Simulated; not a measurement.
# SnGeO4: properties of a relaxed candidate, part 3 of 3

The task, for SnGeO4: see how the gap depends on the level of theory and compute the optical spectrum.

DFT PBE, scalar-relativistic, plane waves, PAW.

## 8. Optical spectrum

The input, input.yaml:

```yaml
crystal:
  lattice:
    - [3.2630553827, -3.3207968549, 0.0]
    - [3.2630553827, 3.3207968549, 0.0]
    - [0.0, 0.0, 3.0825962389]
  atoms:
    - { symbol: Sn, position: [0.0, 0.0, 0.5] }
    - { symbol: Ge, position: [0.5, 0.5, 0.0] }
    - { symbol: O, position: [0.3171992881, 0.6828007119, 0.5] }
    - { symbol: O, position: [0.2072437866, 0.2072437866, 0.0] }
    - { symbol: O, position: [0.7927562134, 0.7927562134, 0.0] }
    - { symbol: O, position: [0.6828007119, 0.3171992881, 0.5] }
basis:
  ecutwfc: 420
kpoints:
  mp_grid: { grid: [6, 6, 10] }
hamiltonian:
  xc: pbe
scf:
  occupations: { method: gaussian, width: 0.02 }
  n_extra_bands: 24
output:
  forces: false
  stress: false
  eigenvalues: true
  optics: { e_range: [0, 14], sigma: 0.1, nscf_kmesh: { grid: [9, 9, 15] } }
checkpoint:
  read: start.run
  write: ck
  compress: false
  write_wavefunctions: false
  write_every: 100000
```

Launch:

```console
$ dft run input.yaml --threads 1 --pin off --max-ram 2560MiB --backend cpu --events-out ev --progress --plain --runs-dir out
```

Standard output:

```text
Warning: checkpoint.read: basis.xc_grid differs: saved 2, current 1 (points along each axis for each point of the dense box; where the key is left out runs that use forces, runs that use the stress, dielectric runs by a finite field, finite-displacement phonons, runs of phonons.displacement_patterns under a GGA or a meta-GGA, phonons by method: dfpt, dielectric runs by the response, runs on support functions, runs on PAW files under a meta-GGA or a hybrid on one, runs at kind: all_electron or under a hybrid on a GGA, runs under a text's formulas of a gradient, and runs on PAW files that evaluate rPW86 or Becke's exchange or LYP's correlation can take a finer level, which can go by the root key accuracy; a number is taken as typed: the saved number, typed, holds this deck to the state's level, where the deck is accepted there); the SCF iterates at this deck's level from the saved density; a trajectory continued from that state goes on on another energy surface; basis.xc_grid: 2, typed and accepted, keeps it on the saved one
Warning: RAYON_NUM_THREADS=1 ignored (pool sized by the plan → 1); use --threads N
scf.n_extra_bands = 24 over 26 filled bands (N_el = 52.0): the run solves 50 bands
Engine: dft, aarch64-unknown-linux-gnu
Pseudopotentials: kind: paw
Pseudopotential: Sn, paw, valence charge 14, recommended cutoff 420 eV (normal), Sn.paw
Pseudopotential: Ge, paw, valence charge 14, recommended cutoff 420 eV (normal), Ge.paw
Pseudopotential: O, paw, valence charge 6, recommended cutoff 420 eV (normal), O.paw
Functional definition: PBE
  parameter kappa = 0.804
  parameter beta = 0.06672455060314922
  exchange = pbe_x(kappa = kappa, mu = beta*pi^2/3)
  correlation = pbe_c(beta = beta)
Crystal: 6 atoms, lattice volume = 66.806 Å³
Basis set: ecut = 420 eV, 1287 PW (Γ)
Bands: 50, of which v1, the nominal top of the filled ones, is band 26 counted from 1 (25 counted from 0)
Symmetry: 8 space group operations
Space group: Cmmm (ITA 65), of the structure as read, at distance tolerance 4.1e-5 Å
k-points: 78 of 360
Non-local potential: Sn, projectors of the file, l = 0: 2, l = 1: 2, l = 2: 2, l = 3: 2
Non-local potential: Ge, projectors of the file, l = 0: 2, l = 1: 2, l = 2: 3, l = 3: 1
Non-local potential: O, projectors of the file, l = 0: 2, l = 1: 2, l = 2: 1
PAW form: soft (Blöchl's): semilocal exchange-correlation on the pseudo side does not see the compensation charge
PAW one-centre angular grid: Sn, 590 points (default); XC on 64 Gauss nodes
PAW one-centre angular grid: Ge, 590 points (default); XC on 64 Gauss nodes
PAW one-centre angular grid: O, 110 points (default); XC on 64 Gauss nodes
Initial density: read from a saved state, or passed on in memory by an earlier SCF of this step, an earlier step, the calling program or the single point that the run made first
Initial wavefunctions: pseudopotential atomic-orbital guess
Functional: x = pbe(κ = 0.804, μ = 0.2195149727645171), c = pbe(β = 0.06672455060314922)
iter 1 solved again at ethr=3.27e-8 eV; its pass at ethr=3.10e-3 eV (dr2=1.70e-5 eV) is discarded
SCF iter   1: F=—  HF=-12588.382806 eV  |F-HF|=—  |Δ(HF+E_count)|=         —  Δρ=6.62e-6  dr2=1.61e-8  ethr=3.27e-8  ⟨swp⟩=7.4  Hψ=31001  notcnv=0  defer=6
preconditioner: auto → Resta (q_TF=auto, 2.617 Å⁻¹)  ε∞=2.3  [insulator: Δε(μ)=0.668 eV  Ē_g=28.809 eV  σ=0.020 eV  W_gap=1.00  n_scr=18 (ndim 8)  ℏωp=32.8 eV  f_vac=0.028  D(μ)=0.00/eV (n_scr^D=0)  ε∞_Penn≈2.3]
SCF iter   2: F=—  HF=-12588.382806 eV  |F-HF|=—  |Δ(HF+E_count)|=   6.21e-7  Δρ=1.99e-6  dr2=2.18e-9  ethr=3.10e-11  ⟨swp⟩=2.3  Hψ=6117  notcnv=0  defer=3
SCF iter   3: F=—  HF=-12588.382806 eV  |F-HF|=—  |Δ(HF+E_count)|=   1.89e-9  Δρ=1.19e-6  dr2=7.49e-10  ethr=4.20e-12  ⟨swp⟩=2.1  Hψ=4514  notcnv=0  defer=3
SCF iter   4: F=—  HF=-12588.382806 eV  |F-HF|=—  |Δ(HF+E_count)|=   1.28e-9  Δρ=8.16e-7  dr2=3.95e-10  ethr=1.44e-12  ⟨swp⟩=2.0  Hψ=4838  notcnv=0  defer=3
SCF iter   5: F=—  HF=-12588.382806 eV  |F-HF|=—  |Δ(HF+E_count)|=  1.82e-11  Δρ=1.60e-7  dr2=1.48e-11  ethr=1.00e-12  ⟨swp⟩=2.0  Hψ=4587  notcnv=0  defer=3
SCF iter   6: F=-12588.382806 eV  HF=-12588.382806 eV  |F-HF|=3.64e-12  |Δ(HF+E_count)|=  7.28e-12  Δρ=5.76e-8  dr2=9.41e-13  ethr=1.00e-12  ⟨swp⟩=3.9  Hψ=8515  notcnv=0
SCF 1 converged in 6 iterations: F = -12588.382806 eV  dr2 = 9.41e-13
NSCF: frozen V_eff on 200 k-points
Optics k sum: 0 of 200 k-points
[...]
NSCF: frozen V_eff on 1 k-points
NSCF: frozen V_eff on 1 k-points
NSCF: frozen V_eff on 1 k-points
NSCF: frozen V_eff on 1 k-points
NSCF: frozen V_eff on 1 k-points
NSCF: frozen V_eff on 1 k-points
NSCF: frozen V_eff on 1 k-points
SCF converged after 6 iterations
Free energy (F): -12588.382806 eV
Harris-Foulkes:  -12588.382806 eV  (|F-HF|=3.64e-12)
Internal energy: -12588.382806 eV  (E = F + TS)
E sigma→0 (E₀):  -12588.382806 eV
Fermi energy:    9.546416 eV
--- Per-component energies (eV) ---
  E_band       = -188.853239
  E_kinetic    = 1002.957559
  E_local      = -4314.758667  (includes V_loc(G=0)·N_el)
  E_nonlocal   = 588.241180
  E_hartree    = 1954.433054
  E_xc         = -748.393008
  E_vxc        = -532.529440  (∫ρ·V_xc dr)
  E_paw        = -6808.086124  (= ΣΔE_a)
  E_vpaw       = -841.640091  (= ΣTr[D̂ρ^β])
  E_aug_tail   = 0.010118  (compensation charges beyond the density's cutoff)
  E_ewald      = -4262.786918
  E_smearing   = -0.000000  (= −TS)
  E_closure    = -0.000000  (closes the sum)
  Σ components = -12588.382806   (vs F -12588.382806, Δ=0.00e0)
--- Band table (eV; the first three rows and the last of 78) ---
  k-point 0: bands = ["-15.0502", "-14.8839", "-14.8836", "-14.8326", "-14.7762", "-11.8696", "-11.1886", "-11.1869", "-11.0061", "-10.9942", "-10.4079", "-8.4783", "-7.8983", "-6.9300", "0.1159", "4.1501", "4.8950", "5.1156", "5.6332", "6.6410", "7.0981", "7.4878", "7.6956", "8.4169", "8.4605", "9.2123", "9.8806", "14.7881", "14.8135", "16.1958", "19.0772", "19.5125", "20.4663", "21.4927", "21.9945", "22.3118", "23.9134", "26.9749", "28.0037", "28.3261", "28.5352", "28.5878", "29.3222", "29.7119", "30.9301", "31.6162", "31.9492", "32.3170", "32.4679", "33.7919"]
  k-point 1: bands = ["-15.0408", "-14.8996", "-14.8776", "-14.8321", "-14.7789", "-11.8113", "-11.3129", "-11.1740", "-11.0072", "-11.0037", "-10.3366", "-8.2956", "-7.8328", "-6.9824", "0.1087", "4.2519", "4.7409", "5.2060", "5.7113", "6.2268", "6.6606", "7.1065", "7.2522", "8.3912", "8.5242", "9.1261", "10.6474", "15.0311", "15.3142", "16.6206", "18.3920", "20.1631", "20.4777", "21.4317", "21.9513", "22.2875", "23.6751", "25.8304", "26.7061", "27.3780", "28.9254", "28.9991", "29.8614", "30.5874", "30.9745", "32.4366", "32.4933", "32.7864", "33.1029", "34.4412"]
  k-point 2: bands = ["-15.0184", "-14.9402", "-14.8599", "-14.8308", "-14.7858", "-11.6658", "-11.5861", "-11.1341", "-11.0408", "-10.9974", "-10.1173", "-7.8623", "-7.6579", "-7.1542", "0.1022", "4.3785", "4.5354", "5.0016", "5.4255", "5.9406", "6.3041", "6.3508", "6.3689", "8.2944", "8.4827", "8.8740", "11.9485", "15.4976", "16.5015", "17.6594", "17.7798", "20.4886", "20.7554", "21.2500", "21.8051", "22.2275", "23.3350", "24.4780", "25.0273", "25.9706", "29.2225", "29.9564", "30.1649", "30.2728", "31.5541", "33.7892", "33.9414", "34.1053", "34.5468", "35.4255"]
  k-point 77: bands = ["-15.0436", "-14.9783", "-14.8261", "-14.8043", "-14.7976", "-12.1329", "-11.4045", "-11.1301", "-10.9733", "-10.9500", "-8.6241", "-8.1545", "-7.2759", "-6.9394", "-0.1628", "1.0278", "3.6085", "3.6914", "5.7361", "6.1337", "6.4935", "6.7114", "7.9837", "8.0493", "8.2575", "8.5090", "13.0660", "13.6229", "17.9636", "18.7299", "19.6496", "20.1486", "20.2274", "21.4015", "21.6390", "23.2377", "24.0434", "24.2626", "24.9823", "25.2706", "25.9731", "27.4695", "28.7774", "28.8349", "31.8002", "33.7328", "34.5493", "34.9458", "35.9438", "36.1047"]
```

It took 5.3 min on 1 thread of Arm Neoverse V1, shared host; peak memory 1.5 GiB.

The spectrum is a sum over interband transitions of independent particles, without local fields or excitons. The solved bands cover transitions up to 12.0 eV in what follows. From optics.tsv, light polarised along z:

```
E (eV)     n     κ  reflectivity  α (10⁵ cm⁻¹)
   0.6  2.27  0.00          0.15          0.00
   1.2  2.30  0.00          0.16          0.00
   1.8  2.36  0.01          0.16          0.01
   2.4  2.47  0.06          0.18          0.14
   3.0  2.55  0.25          0.19          0.76
   3.6  2.47  0.36          0.19          1.33
   4.2  2.43  0.41          0.19          1.76
   4.8  2.44  0.46          0.19          2.23
   5.4  2.46  0.53          0.20          2.91
   6.0  2.44  0.67          0.20          4.06
   6.6  2.50  0.77          0.22          5.14
   7.2  2.45  0.78          0.22          5.66
   7.8  2.39  0.78          0.21          6.14
   8.4  2.77  1.19          0.29         10.13
   9.0  2.08  1.81          0.35         16.51
   9.6  1.77  1.69          0.33         16.48
  10.2  1.42  1.65          0.34         17.05
  10.8  1.21  1.31          0.26         14.29
  11.4  1.16  1.21          0.24         13.95
  12.0  1.15  1.06          0.20         12.90
```

## 9. What came out

This closing draws on all 3 parts.

| quantity | value |
| --- | --- |
| gap (r2SCAN) | 1.32 eV, direct on the path |
| Bader charges (r2SCAN) | Sn +2.61, Ge +2.52, O -1.29 to -1.28 e |
| gap over the zone (r2SCAN) | 1.32 eV, direct |
| valence top, conduction bottom (fractional k) (r2SCAN) | (0.000, 0.000, 0.000), (0.000, 0.000, 0.000) |
| hole masses (r2SCAN) | 1.25 to 1.78 m0 along the directions sampled |
| electron masses (r2SCAN) | 0.18 to 0.22 m0 along the directions sampled |
| highest peak of ε₂ (z) | 8.9 at 8.8 eV |
| reflectivity at 2.2 eV (z) | 0.17 |
| ε₁ at zero energy (z) | 5.13 |
| α passes 10⁴ cm⁻¹ (z) | at 2.3 eV |

**Reading.** The gap runs from 0.67 eV with PBE to 1.32 eV with r2SCAN. At this fixed cell r2SCAN gives -9.0 GPa, so it would relax to a smaller volume. Absorption along z passes 10⁴ cm⁻¹ at 2.3 eV, beside a least direct gap of 0.67 eV on the SCF mesh; the first transitions are weak or forbidden. The energies are Kohn-Sham differences, with no quasiparticle shift and no excitons. With a semilocal gap the spectrum usually lies too low in energy, while excitons would move weight downwards.
